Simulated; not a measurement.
# BAs: from a guess to a relaxed structure, part 2 of 3

Aim: relax a trial structure of BAs and see where it ends.

DFT PBE, scalar-relativistic, plane waves, PAW. Earlier steps stand in the parts before.

**3. Coarse relaxation**

Contents of input.yaml:

```yaml
crystal:
  lattice:
    - [5.40835926, 0.0, 0.0]
    - [-2.70417963, 4.68377651, 0.0]
    - [0.0, 0.0, 4.92425644]
  atoms:
    - { symbol: B, position: [0.71008005, 0.64958003, 0.572586] }
    - { symbol: B, position: [0.93949997, 0.28991995, 0.572586] }
    - { symbol: B, position: [0.06050003, 0.35041997, 0.072586] }
    - { symbol: B, position: [0.64958003, 0.71008005, 0.072586] }
    - { symbol: B, position: [0.28991995, 0.93949997, 0.072586] }
    - { symbol: B, position: [0.35041997, 0.06050003, 0.572586] }
    - { symbol: As, position: [0.93949997, 0.64958003, 0.927414] }
    - { symbol: As, position: [0.35041997, 0.28991995, 0.927414] }
    - { symbol: As, position: [0.64958003, 0.93949997, 0.427414] }
    - { symbol: As, position: [0.06050003, 0.71008005, 0.427414] }
    - { symbol: As, position: [0.28991995, 0.35041997, 0.427414] }
    - { symbol: As, position: [0.71008005, 0.06050003, 0.927414] }
basis:
  ecutwfc: 420
kpoints:
  mp_grid: { grid: [6, 6, 4] }
hamiltonian:
  xc: pbe
scf:
  occupations: { method: gaussian, width: 0.1 }
  lower_state_search: "off"
output:
  forces: true
  stress: true
  eigenvalues: true
relax:
  adjacent_minimum: "off"
  f_tol: 0.04
  max_steps: 70
  cell: { stress_tol: 0.4 }
```

Run with:

```bash
$ dft run input.yaml --threads 1 --pin off --max-ram 2560MiB --backend cpu --events-out ev --progress --plain --runs-dir out
```

The program printed:

```text
Warning: RAYON_NUM_THREADS=1 ignored (pool sized by the plan → 1); use --threads N
Engine: dft, aarch64-unknown-linux-gnu
Pseudopotentials: kind: paw
Pseudopotential: B, paw, valence charge 3, recommended cutoff 420 eV (normal), B.paw
Pseudopotential: As, paw, valence charge 15, recommended cutoff 420 eV (normal), As.paw
Functional definition: PBE
  parameter kappa = 0.804
  parameter beta = 0.06672455060314922
  exchange = pbe_x(kappa = kappa, mu = beta*pi^2/3)
  correlation = pbe_c(beta = beta)
Crystal: 12 atoms, lattice volume = 124.739 Å³
Basis set: ecut = 420 eV, 2435 PW (Γ), exchange–correlation on 80×80×72 points (8 copies of the dense FFT grid, shifted against one another)
Bands: 66, of which v1, the nominal top of the filled ones, is band 54 counted from 1 (53 counted from 0)
Symmetry: 6 space group operations
Space group: P31c (ITA 159), of the structure as read, at distance tolerance 5.0e-5 Å
k-points: 24 of 144 (time reversal used)
Non-local potential: B, projectors of the file, l = 0: 2, l = 1: 2, l = 2: 1
Non-local potential: As, projectors of the file, l = 0: 2, l = 1: 2, l = 2: 3, l = 3: 1
PAW form: soft (Blöchl's): semilocal exchange-correlation on the pseudo side does not see the compensation charge
PAW one-centre angular grid: B, 110 points (default); XC on 64 Gauss nodes
PAW one-centre angular grid: As, 590 points (default); XC on 64 Gauss nodes
Initial density: superposition of atomic densities (neutral atoms: chi_scale 0, normalization atom), corrected by the library's trained network
Initial wavefunctions: pseudopotential atomic-orbital guess
Functional: x = pbe(κ = 0.804, μ = 0.2195149727645171), c = pbe(β = 0.06672455060314922)
SCF iter   1: F=—  HF=-30052.381094 eV  |F-HF|=—  |Δ(HF+E_count)|=         —  Δρ=7.34e-3  dr2=6.27e-2  ethr=1.77e-3  ⟨swp⟩=5.2  Hψ=5695  notcnv=0  defer=6
preconditioner: auto → Kerker (q_TF=auto, 2.664 Å⁻¹)  [metal: Δε(μ)=0.050 eV  Ē_g=10.669 eV  σ=0.100 eV  W_gap=0.26  n_scr=40 (ndim 8)  ℏωp=23.0 eV  f_vac=0.005  D(μ)=3.78/eV (n_scr^D=26)]
SCF iter   2: F=—  HF=-30052.374729 eV  |F-HF|=—  |Δ(HF+E_count)|=   6.36e-3  Δρ=4.41e-3  dr2=2.42e-2  ethr=5.81e-5  ⟨swp⟩=1.2  Hψ=1831  notcnv=0  defer=13
SCF iter   3: F=—  HF=-30052.375580 eV  |F-HF|=—  |Δ(HF+E_count)|=   8.51e-4  Δρ=9.91e-4  dr2=1.73e-3  ethr=2.24e-5  ⟨swp⟩=2.0  Hψ=2770  notcnv=0  defer=13
SCF iter   4: F=—  HF=-30052.374108 eV  |F-HF|=—  |Δ(HF+E_count)|=   1.47e-3  Δρ=5.84e-4  dr2=7.18e-4  ethr=1.60e-6  ⟨swp⟩=2.0  Hψ=2766  notcnv=0  defer=13
SCF iter   5: F=—  HF=-30052.374223 eV  |F-HF|=—  |Δ(HF+E_count)|=   1.15e-4  Δρ=2.14e-4  dr2=9.29e-5  ethr=6.64e-7  ⟨swp⟩=2.0  Hψ=2769  notcnv=0  defer=13
SCF iter   6: F=—  HF=-30052.374183 eV  |F-HF|=—  |Δ(HF+E_count)|=   4.00e-5  Δρ=6.48e-5  dr2=8.42e-6  ethr=8.60e-8  ⟨swp⟩=2.0  Hψ=2770  notcnv=0  defer=13
SCF iter   7: F=—  HF=-30052.374184 eV  |F-HF|=—  |Δ(HF+E_count)|=   1.23e-6  Δρ=1.74e-5  dr2=4.91e-7  ethr=7.80e-9  ⟨swp⟩=2.0  Hψ=2040  notcnv=0  defer=13
SCF iter   8: F=-30052.374184 eV  HF=-30052.374184 eV  |F-HF|=1.54e-9  |Δ(HF+E_count)|=   1.08e-7  Δρ=4.07e-6  dr2=2.52e-8  ethr=9.26e-11  ⟨swp⟩=8.9  Hψ=6953  notcnv=0
SCF 1 converged in 8 iterations: F = -30052.374184 eV  dr2 = 2.52e-8
relax step   1: F+E_penalty+E_count = -30052.37418423 eV  Δ(F+E_penalty+E_count) = +0.000e0 eV  max|allowed force component| = 2.182e0 eV/Å  Δτ_max = 0.0000 Å  P = +63.266 GPa  Ω = 124.739 Å³  (8 SCF iters, dr2 threshold 1.00e-7 eV, accepted)
[... from here on, the SCF cycles and remarks between the steps are left out ...]
relax step   2: F+E_penalty+E_count = -30057.01855741 eV  Δ(F+E_penalty+E_count) = -4.644e0 eV  max|allowed force component| = 1.518e0 eV/Å  Δτ_max = 0.0241 Å  P = +33.561 GPa  Ω = 138.415 Å³  energy of the carried Pulay correction = -1.113e-2 eV  (8 SCF iters, dr2 threshold 1.20e-6 eV, accepted)
relax step   3: F+E_penalty+E_count = -30060.06692019 eV  Δ(F+E_penalty+E_count) = -3.048e0 eV  max|allowed force component| = 1.293e0 eV/Å  Δτ_max = 0.0606 Å  P = +14.452 GPa  Ω = 151.801 Å³  energy of the carried Pulay correction = -2.096e-2 eV  (8 SCF iters, dr2 threshold 1.20e-6 eV, accepted)
relax step   4: F+E_penalty+E_count = -30063.66981644 eV  Δ(F+E_penalty+E_count) = -3.603e0 eV  max|allowed force component| = 8.381e-1 eV/Å  Δτ_max = 0.1830 Å  P = +2.774 GPa  Ω = 167.618 Å³  energy of the carried Pulay correction = -3.144e-2 eV  (8 SCF iters, dr2 threshold 1.20e-6 eV, accepted)
relax step   5: F+E_penalty+E_count = -30064.59078776 eV  Δ(F+E_penalty+E_count) = -9.210e-1 eV  max|allowed force component| = 1.132e0 eV/Å  Δτ_max = 0.1799 Å  P = -4.129 GPa  Ω = 184.468 Å³  energy of the carried Pulay correction = -4.145e-2 eV  (6 SCF iters, dr2 threshold 1.20e-6 eV, accepted)
relax step   6: F+E_penalty+E_count = -30065.56977216 eV  Δ(F+E_penalty+E_count) = -9.790e-1 eV  max|allowed force component| = 2.770e-1 eV/Å  Δτ_max = 0.0797 Å  P = +0.310 GPa  Ω = 183.914 Å³  energy of the carried Pulay correction = -4.114e-2 eV  (6 SCF iters, dr2 threshold 1.20e-6 eV, accepted)
relax step   7: F+E_penalty+E_count = -30065.64773598 eV  Δ(F+E_penalty+E_count) = -7.796e-2 eV  max|allowed force component| = 1.160e-1 eV/Å  Δτ_max = 0.0523 Å  P = -0.586 GPa  Ω = 189.611 Å³  energy of the carried Pulay correction = -4.430e-2 eV  (6 SCF iters, dr2 threshold 1.20e-6 eV, accepted)
relax step   8: F+E_penalty+E_count = -30065.67126719 eV  Δ(F+E_penalty+E_count) = -2.353e-2 eV  max|allowed force component| = 2.775e-2 eV/Å  Δτ_max = 0.0070 Å  P = -0.356 GPa  Ω = 188.062 Å³  energy of the carried Pulay correction = -4.345e-2 eV  (5 SCF iters, dr2 threshold 1.20e-6 eV, accepted)
relax step   9: F+E_penalty+E_count = -30065.68139121 eV  Δ(F+E_penalty+E_count) = -1.012e-2 eV  max|allowed force component| = 1.280e-3 eV/Å  Δτ_max = 0.0156 Å  P = +0.015 GPa  Ω = 186.667 Å³  energy of the carried Pulay correction = -4.268e-2 eV  (5 SCF iters, dr2 threshold 1.20e-6 eV, accepted)
relax step  10: F+E_penalty+E_count = -30066.22181140 eV  Δ(F+E_penalty+E_count) = -5.404e-1 eV  max|allowed force component| = 1.348e-3 eV/Å  Δτ_max = 0.0000 Å  P = +3.212 GPa  Ω = 186.667 Å³  stress off target by 6.53e0 GPa  SCF on the basis re-selected at this cell (its energy is not comparable with the rows above)  (6 SCF iters)
relax step  11: F+E_penalty+E_count = -30066.50583641 eV  Δ(F+E_penalty+E_count) = -2.840e-1 eV  max|allowed force component| = 5.442e-4 eV/Å  Δτ_max = 0.0003 Å  P = +2.143 GPa  Ω = 194.446 Å³  energy of the carried Pulay correction = -4.902e-3 eV  (6 SCF iters, dr2 threshold 1.20e-6 eV, accepted)
relax step  12: F+E_penalty+E_count = -30066.76436501 eV  Δ(F+E_penalty+E_count) = -2.585e-1 eV  max|allowed force component| = 1.283e-2 eV/Å  Δτ_max = 0.0034 Å  P = +2.608 GPa  Ω = 200.035 Å³  energy of the carried Pulay correction = -9.467e-3 eV  (5 SCF iters, dr2 threshold 1.20e-6 eV, accepted)
relax step  13: F+E_penalty+E_count = -30066.98870833 eV  Δ(F+E_penalty+E_count) = -2.243e-1 eV  max|allowed force component| = 1.304e-2 eV/Å  Δτ_max = 0.0014 Å  P = +1.908 GPa  Ω = 207.704 Å³  energy of the carried Pulay correction = -1.757e-2 eV  (5 SCF iters, dr2 threshold 1.20e-6 eV, accepted)
relax step  14: F+E_penalty+E_count = -30067.18368937 eV  Δ(F+E_penalty+E_count) = -1.950e-1 eV  max|allowed force component| = 6.936e-3 eV/Å  Δτ_max = 0.0011 Å  P = +1.401 GPa  Ω = 214.920 Å³  energy of the carried Pulay correction = -2.615e-2 eV  (5 SCF iters, dr2 threshold 1.20e-6 eV, accepted)
relax step  15: F+E_penalty+E_count = -30067.33516658 eV  Δ(F+E_penalty+E_count) = -1.515e-1 eV  max|allowed force component| = 4.161e-3 eV/Å  Δτ_max = 0.0007 Å  P = +0.957 GPa  Ω = 221.957 Å³  energy of the carried Pulay correction = -3.405e-2 eV  (5 SCF iters, dr2 threshold 1.20e-6 eV, accepted)
relax step  16: F+E_penalty+E_count = -30067.42316720 eV  Δ(F+E_penalty+E_count) = -8.800e-2 eV  max|allowed force component| = 2.005e-3 eV/Å  Δτ_max = 0.0003 Å  P = +0.420 GPa  Ω = 228.938 Å³  energy of the carried Pulay correction = -4.148e-2 eV  (5 SCF iters, dr2 threshold 1.20e-6 eV, accepted)
relax step  17: F+E_penalty+E_count = -30067.43042382 eV  Δ(F+E_penalty+E_count) = -7.257e-3 eV  max|allowed force component| = 1.759e-4 eV/Å  Δτ_max = 0.0001 Å  P = -0.186 GPa  Ω = 234.747 Å³  energy of the carried Pulay correction = -4.737e-2 eV  (5 SCF iters, dr2 threshold 1.20e-6 eV, accepted)
relax step  18: F+E_penalty+E_count = -30067.43491334 eV  Δ(F+E_penalty+E_count) = -4.490e-3 eV  max|allowed force component| = 9.244e-5 eV/Å  Δτ_max = 0.0000 Å  P = -0.013 GPa  Ω = 233.136 Å³  energy of the carried Pulay correction = -4.576e-2 eV  (4 SCF iters, dr2 threshold 7.14e-7 eV, accepted)
relax step  19: F+E_penalty+E_count = -30067.69849330 eV  Δ(F+E_penalty+E_count) = -2.636e-1 eV  max|allowed force component| = 9.110e-5 eV/Å  Δτ_max = 0.0000 Å  P = +1.106 GPa  Ω = 233.136 Å³  stress off target by 2.93e0 GPa  SCF on the basis re-selected at this cell (its energy is not comparable with the rows above)  (6 SCF iters)
relax step  20: F+E_penalty+E_count = -30067.81104455 eV  Δ(F+E_penalty+E_count) = -1.126e-1 eV  max|allowed force component| = 1.964e-4 eV/Å  Δτ_max = 0.0001 Å  P = +0.857 GPa  Ω = 240.510 Å³  energy of the carried Pulay correction = -3.704e-3 eV  (6 SCF iters, dr2 threshold 1.20e-6 eV, accepted)
relax step  21: F+E_penalty+E_count = -30067.88888228 eV  Δ(F+E_penalty+E_count) = -7.784e-2 eV  max|allowed force component| = 2.774e-4 eV/Å  Δτ_max = 0.0000 Å  P = +0.556 GPa  Ω = 247.884 Å³  energy of the carried Pulay correction = -8.345e-3 eV  (5 SCF iters, dr2 threshold 1.20e-6 eV, accepted)
relax step  22: F+E_penalty+E_count = -30067.93782248 eV  Δ(F+E_penalty+E_count) = -4.894e-2 eV  max|allowed force component| = 2.420e-4 eV/Å  Δτ_max = 0.0000 Å  P = +0.316 GPa  Ω = 255.247 Å³  energy of the carried Pulay correction = -1.408e-2 eV  (5 SCF iters, dr2 threshold 1.20e-6 eV, accepted)
relax step  23: F+E_penalty+E_count = -30067.96375571 eV  Δ(F+E_penalty+E_count) = -2.593e-2 eV  max|allowed force component| = 8.407e-5 eV/Å  Δτ_max = 0.0000 Å  P = +0.175 GPa  Ω = 262.616 Å³  energy of the carried Pulay correction = -2.106e-2 eV  (6 SCF iters, dr2 threshold 1.20e-6 eV, accepted)
relax step  24: F+E_penalty+E_count = -30067.96725767 eV  Δ(F+E_penalty+E_count) = -3.502e-3 eV  max|allowed force component| = 5.910e-5 eV/Å  Δτ_max = 0.0000 Å  P = -0.031 GPa  Ω = 270.039 Å³  energy of the carried Pulay correction = -2.828e-2 eV  (6 SCF iters, dr2 threshold 5.75e-7 eV, accepted)
relax step  25: F+E_penalty+E_count = -30068.02768159 eV  Δ(F+E_penalty+E_count) = -6.042e-2 eV  max|allowed force component| = 5.977e-5 eV/Å  Δτ_max = 0.0000 Å  P = +0.137 GPa  Ω = 270.039 Å³  stress off target by 5.14e-1 GPa  SCF on the basis re-selected at this cell (its energy is not comparable with the rows above)  (5 SCF iters)
relax step  26: F+E_penalty+E_count = -30068.04342363 eV  Δ(F+E_penalty+E_count) = -1.574e-2 eV  max|allowed force component| = 1.430e-4 eV/Å  Δτ_max = 0.0000 Å  P = +0.115 GPa  Ω = 277.113 Å³  energy of the carried Pulay correction = -2.950e-3 eV  (6 SCF iters, dr2 threshold 6.60e-7 eV, accepted)
relax step  27: F+E_penalty+E_count = -30068.05132309 eV  Δ(F+E_penalty+E_count) = -7.899e-3 eV  max|allowed force component| = 1.566e-4 eV/Å  Δτ_max = 0.0000 Å  P = +0.065 GPa  Ω = 284.302 Å³  energy of the carried Pulay correction = -6.585e-3 eV  (7 SCF iters, accepted)
relax step  28: F+E_penalty+E_count = -30068.05226300 eV  Δ(F+E_penalty+E_count) = -9.399e-4 eV  max|allowed force component| = 1.141e-4 eV/Å  Δτ_max = 0.0000 Å  P = +0.016 GPa  Ω = 291.500 Å³  energy of the carried Pulay correction = -1.096e-2 eV  (7 SCF iters, accepted)
relax step  29: F+E_penalty+E_count = -30068.05075339 eV  Δ(F+E_penalty+E_count) = +1.510e-3 eV  max|allowed force component| = 6.461e-5 eV/Å  Δτ_max = 0.0000 Å  P = -0.002 GPa  Ω = 294.405 Å³  energy of the carried Pulay correction = -1.296e-2 eV  (7 SCF iters, accepted)
relax step  30: F+E_penalty+E_count = -30068.06933969 eV  Δ(F+E_penalty+E_count) = -1.859e-2 eV  max|allowed force component| = 6.482e-5 eV/Å  Δτ_max = 0.0000 Å  P = +0.013 GPa  Ω = 294.405 Å³  stress off target by 1.08e-1 GPa  SCF on the basis re-selected at this cell (its energy is not comparable with the rows above)  (4 SCF iters)
basis re-selected at this cell: Δ(F+E_penalty+E_count) = -1.859e-2 eV, ΔP = +0.015 GPa vs the last step (what re-selecting the basis moved, of the pressure what is left beyond the Pulay correction that the steps carried, after the strain that the cell walked since its last selection, with what the two solves' SCF thresholds leave and, on support functions, any second-order correction that the steps lacked; it is no measure of the basis error at this ecutwfc). The dense FFT grid was sized anew with the basis: this SCF ran on 40×40×72 points, the steps before it on 40×40×64, so part of this shift can come from that change (see relax.cell in the input reference). This SCF's stress stands 1.08e-1 GPa from its target on what of the cell is left free (relax.cell.stress_tol is 4.00e-1 GPa) and its largest allowed force component is 6.48e-5 eV/Å (relax.f_tol is 4.00e-2 eV/Å): within both
SCF converged after 4 iterations
Free energy (F): -30068.069340 eV
Harris-Foulkes:  -30068.069340 eV  (|F-HF|=7.56e-8)
Internal energy: -30068.069260 eV  (E = F + TS)
E sigma→0 (E₀):  -30068.069300 eV
Entropy (-TS):   -0.000079 eV (-0.007 meV/atom)
Fermi energy:    4.211694 eV
--- Per-component energies (eV) ---
  E_band       = -2009.036903
  E_kinetic    = 895.625137
  E_local      = -16012.010018  (includes V_loc(G=0)·N_el)
  E_nonlocal   = -3945.416808
  E_hartree    = 8190.595556
  E_xc         = -658.207281
  E_vxc        = -691.398574  (∫ρ·V_xc dr)
  E_paw        = -11491.010125  (= ΣΔE_a)
  E_vpaw       = 1362.977398  (= ΣTr[D̂ρ^β])
  E_aug_tail   = 0.000021  (compensation charges beyond the density's cutoff)
  E_ewald      = -7047.645743
  E_smearing   = -0.000079  (= −TS)
  E_closure    = -0.000000  (closes the sum)
  Σ components = -30068.069340   (vs F -30068.069340, Δ=0.00e0)
--- Forces (eV/Å), atoms counted from 1 ---
  atom   1  B      0.00000023    -0.00000006     0.00006483
  atom   2  B     -0.00000017    -0.00000017     0.00006483
  atom   3  B      0.00000023     0.00000006     0.00006483
  atom   4  B     -0.00000017     0.00000017     0.00006483
  atom   5  B     -0.00000006    -0.00000023     0.00006483
  atom   6  B     -0.00000006     0.00000023     0.00006483
  atom   7  As     0.00000010     0.00000024    -0.00006482
  atom   8  As    -0.00000026    -0.00000003    -0.00006482
  atom   9  As     0.00000016     0.00000021    -0.00006482
  atom  10  As    -0.00000026     0.00000003    -0.00006482
  atom  11  As     0.00000010    -0.00000024    -0.00006482
  atom  12  As     0.00000016    -0.00000021    -0.00006482
  max |Σ_I F_I| component: 2.71e-8 eV/Å
--- Stress (GPa, compression-positive) ---
       -0.034653       0.000000      -0.000000
        0.000000      -0.034653       0.000000
       -0.000000       0.000000       0.107886
  P = ⅓ Tr σ = 0.0129 GPa (0.129 kbar)
--- Band table (eV; the first three rows and the last of 24) ---
  k-point 0: bands = ["-31.7001", "-31.7001", "-31.6927", "-31.6927", "-31.6926", "-31.6926", "-31.6894", "-31.6894", "-31.6894", "-31.6894", "-31.6809", "-31.6809", "-31.6809", "-31.6809", "-31.6774", "-31.6774", "-31.6774", "-31.6774", "-31.6696", "-31.6696", "-31.6696", "-31.6696", "-31.6686", "-31.6686", "-31.6686", "-31.6686", "-31.6659", "-31.6659", "-31.6659", "-31.6659", "-10.0240", "-9.9920", "-7.1346", "-7.1346", "-7.1119", "-7.1119", "-4.0931", "-4.0931", "-4.0640", "-4.0640", "-2.1831", "-2.1831", "-2.1555", "-2.1555", "-0.3709", "0.1745", "2.2716", "2.2716", "2.2799", "2.2799", "3.5878", "3.5878", "4.0359", "4.0359", "4.3909", "4.3909", "4.7463", "4.7463", "6.9860", "7.5493", "7.5686", "8.6137", "8.6137", "8.6423", "8.6423", "9.6087"]
[... 3 lines left out ...]
--- Relaxed structure (26 steps of the walk, 26 accepted, 4 SCFs on fresh bases) ---
  F+E_penalty+E_count = -30068.06933969 eV   max|allowed force component| = 6.482e-5 eV/Å   (the final SCF, on the basis selected at the relaxed cell)
  cell:  # Å, volume = 294.4050 Å³
    - [5.86232103885297, -1.6799960681136178e-17, -2.187089118280193e-16]
    - [-2.931160519426485, 5.076918944786653, 1.0935445591400971e-16]
    - [-1.9913225361050228e-16, 5.383171973203607e-32, 9.891800486710562]
  atoms:
    - { symbol: B, position: [0.6666666645959789, 0.6666666663969997, 0.49999721580633844] }
    - { symbol: B, position: [1.000000001801021, 0.3333333354040209, 0.49999721580633844] }
    - { symbol: B, position: [-1.8010208324704514e-9, 0.33333333360300016, -2.784193661379742e-6] }
    - { symbol: B, position: [0.6666666663969998, 0.6666666645959789, -2.7841936613797394e-6] }
    - { symbol: B, position: [0.33333333540402077, 1.0000000018010204, -2.784193661385422e-6] }
    - { symbol: B, position: [0.33333333360300027, -1.8010208109369098e-9, 0.49999721580633844] }
    - { symbol: As, position: [0.9999999992663008, 0.6666666652163933, 1.000002784193661] }
    - { symbol: As, position: [0.33333333478360666, 0.33333333404990756, 1.000002784193661] }
    - { symbol: As, position: [0.6666666652163931, 0.9999999992663006, 0.5000027841936615] }
    - { symbol: As, position: [7.336990074357886e-10, 0.6666666659500922, 0.5000027841936615] }
    - { symbol: As, position: [0.3333333340499076, 0.3333333347836067, 0.5000027841936615] }
    - { symbol: As, position: [0.6666666659500924, 7.336990094058318e-10, 1.000002784193661] }
```

Wall time 15 min (1 thread of Arm Neoverse V1, shared host); peak memory 0.64 GiB.

The steps of the relaxation:

| step | E - E(step 1) (eV/cell) | largest force component (eV/Å) | pressure (GPa) | volume (Å³) |
| --- | --- | --- | --- | --- |
| 1 | 0.0000 | 2.1815 | 63.27 | 124.74 |
| 2 | -4.6444 | 1.5183 | 33.56 | 138.42 |
| 3 | -7.6927 | 1.2927 | 14.45 | 151.80 |
| 4 | -11.2956 | 0.8381 | 2.77 | 167.62 |
| 5 | -12.2166 | 1.1319 | -4.13 | 184.47 |
| 6 | -13.1956 | 0.2770 | 0.31 | 183.91 |
| 7 | -13.2736 | 0.1160 | -0.59 | 189.61 |
| 8 | -13.2971 | 0.0278 | -0.36 | 188.06 |
| 9 | -13.3072 | 0.0013 | 0.02 | 186.67 |
| 10 | -13.8476 | 0.0013 | 3.21 | 186.67 |
| 11 | -14.1317 | 0.0005 | 2.14 | 194.45 |
| 12 | -14.3902 | 0.0128 | 2.61 | 200.04 |
| 13 | -14.6145 | 0.0130 | 1.91 | 207.70 |
| 14 | -14.8095 | 0.0069 | 1.40 | 214.92 |
| 15 | -14.9610 | 0.0042 | 0.96 | 221.96 |
| 16 | -15.0490 | 0.0020 | 0.42 | 228.94 |
| 17 | -15.0562 | 0.0002 | -0.19 | 234.75 |
| 18 | -15.0607 | 0.0001 | -0.01 | 233.14 |
| 19 | -15.3243 | 0.0001 | 1.11 | 233.14 |
| 20 | -15.4369 | 0.0002 | 0.86 | 240.51 |
| 21 | -15.5147 | 0.0003 | 0.56 | 247.88 |
| 22 | -15.5636 | 0.0002 | 0.32 | 255.25 |
| 23 | -15.5896 | 0.0001 | 0.18 | 262.62 |
| 24 | -15.5931 | 0.0001 | -0.03 | 270.04 |
| 25 | -15.6535 | 0.0001 | 0.14 | 270.04 |
| 26 | -15.6692 | 0.0001 | 0.12 | 277.11 |
| 27 | -15.6771 | 0.0002 | 0.07 | 284.30 |
| 28 | -15.6781 | 0.0001 | 0.02 | 291.50 |
| 29 | -15.6766 | 0.0001 | 0.00 | 294.40 |
| 30 | -15.6952 | 0.0001 | 0.01 | 294.40 |

Step 1 is the start. Steps 10, 19, 25, 30 each repeat the geometry before them on a plane-wave basis chosen anew, so the energy can jump there without any move.

|  | before | after | change |
| --- | --- | --- | --- |
| a (Å) | 5.408 | 5.862 | +8.4 % |
| b (Å) | 5.408 | 5.862 | +8.4 % |
| c (Å) | 4.924 | 9.892 | +100.9 % |
| volume (Å³/atom) | 10.39 | 24.53 | +136.0 % |
| shortest distance (Å) | 1.895 | 1.954 | +3.1 % |
| space group (0.01 Å) | P31c | P-6m2 | changed |

The end holds layers, chains or molecules that no bond joins, and this functional has no dispersion term, so the space between them comes out too large.

(Continued in part 3 of 3.)
